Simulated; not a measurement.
# GaPNH (triplet): inputs that go wrong at distance Ga1–N2 = 1.821 Å

2 inputs are run for GaPNH (triplet) as typed; the log has to tell whether the result can be used and what must change.

Computed with an electronic-structure code, Gaussian basis. Level: the settings change from run to run.

**1. The system**

The geometry derives from a PBE0/def2-TZVP stationary point (not a proven minimum). One bond is set to the value named and the two fragments are kept rigid. No spin-orbit coupling is included. The filled d shell of Ga counts as core when cores are frozen.

4 atoms, charge 0, spin multiplicity 3.

Atoms are counted from 1 here; the program's logs count them from 0.

Bond lengths: Ga1–N2 1.821 Å, Ga1–H4 1.580 Å, N2–P3 1.530 Å. Angles: N2–Ga1–H4 120.1°, Ga1–N2–P3 169.0°.

**2. Attempt 1**

The input, in.yaml:

```yaml
crystal:
  periodic: [false, false, false]
  atoms:
    - {symbol: Ga, position_ang: [0.000001, -0.379916, 1.053510]}
    - {symbol: N, position_ang: [-0.000047, -0.190704, -0.757137]}
    - {symbol: P, position_ang: [0.000010, -0.326191, -2.280879]}
    - {symbol: H, position_ang: [0.000037, 0.896811, 1.984506]}
basis:
  gaussian: {orbitals: STO-3G}
magnetization: {spin_polarized: false, initial_magnetization: 2}
correlation: {method: sc_nevpt2, electrons: all, active_space: {window: {electrons: 2, orbitals: 3}}}
accuracy: high
output: {forces: true}
```

The run is started by

```console
$ dft run in.yaml --threads 1 --pin off --events-out ev --progress --plain --max-ram 2393MiB
```

Standard output:

```text
Functional definition: HF
  name "HF"
  cite "Fock, Z. Phys. 61, 126 (1930) doi:10.1007/BF01340294"
  parent pbe
  exchange = exact_x
  correlation = 0
508 factors; integrals over basis functions are off by at most 4.8e-9 eV
mean field evaluation 1: about -62368.1575 eV, gradient 1.9e1 eV
mean field evaluation 2: about -62368.2163 eV, gradient 1.8e1 eV
mean field evaluation 4: about -62370.5115 eV, gradient 4.9e0 eV
mean field evaluation 8: about -62368.4495 eV, gradient 1.6e1 eV
mean field evaluation 16: about -62372.8807 eV, gradient 1.7e-1 eV
mean field evaluation 32: about -62372.8812 eV, gradient 8.3e-3 eV
mean field evaluation 64: about -62372.8811 eV, gradient 1.2e-2 eV
mean field evaluation 96: about -62372.3883 eV, gradient 3.9e0 eV
mean field evaluation 128: about -62368.9400 eV, gradient 2.1e1 eV
mean field -62372.88118415 eV, -2292.1611056602 hartree, gradient 4.3e-8 eV, S^2 2.000000; 13 other end points of the search recorded, 0 dependent functions left out
reference -62372.88118415 eV, -2292.1611056602 hartree; 28, 26 occupied and 5, 7 virtual orbitals, 508 factors
state -62372.88118415 eV, -2292.1611056602 hartree
state -62372.88118415 eV, -2292.1611056602 hartree; corrected -62377.73567056 eV, -2292.3395047453 hartree
WARN: 1 active orbitals are nearly empty or full. The corrections depend on them more than the energy does, and are more stable in an active space without them
the calculation of the forces begins
Error: an active orbital is full or empty, and SC-NEVPT2 has no forces then: leave it out of the active space
```

Wall time 4.9 s (1 thread of Arm Neoverse V2, shared host).

**Diagnosis.** The run stopped with an error. It says: «an active orbital is full or empty, and SC-NEVPT2 has no forces then: leave it out of the active space». Cure: drop the forces, or choose an active space whose orbitals are all partly filled.

**3. Attempt 2**

The input, in.yaml:

```yaml
crystal:
  periodic: [false, false, false]
  atoms:
    - {symbol: Ga, position_ang: [0.000001, -0.379916, 1.053510]}
    - {symbol: N, position_ang: [-0.000047, -0.190704, -0.757137]}
    - {symbol: P, position_ang: [0.000010, -0.326191, -2.280879]}
    - {symbol: H, position_ang: [0.000037, 0.896811, 1.984506]}
basis:
  gaussian: {orbitals: 6-31G}
magnetization: {spin_polarized: false, initial_magnetization: 2}
correlation: {method: sc_nevpt2, electrons: valence}
accuracy: high
output: {forces: true}
```

Launched as before.

Standard output:

```text
Error: this correlation method needs an active space: name one as the reference
```

It took 0.03 s on 1 thread of Arm Neoverse V2, shared host.

Diagnosis: The run was refused. This method needs an active space and has none. Fix: add an active_space block.

**4. Summary**

```tsv
attempt	level	ended	cause	time
1	NEVPT2(2,3)/STO-3G	stopped by an error	an active orbital is full or empty, and SC-NEVPT2 has no forces then: leave it out of the active space	4.9 s
2	'sc_nevpt2'/6-31G	refused	this method needs an active space and has none	0.03 s
```

1 stopped by an error, 1 refused.
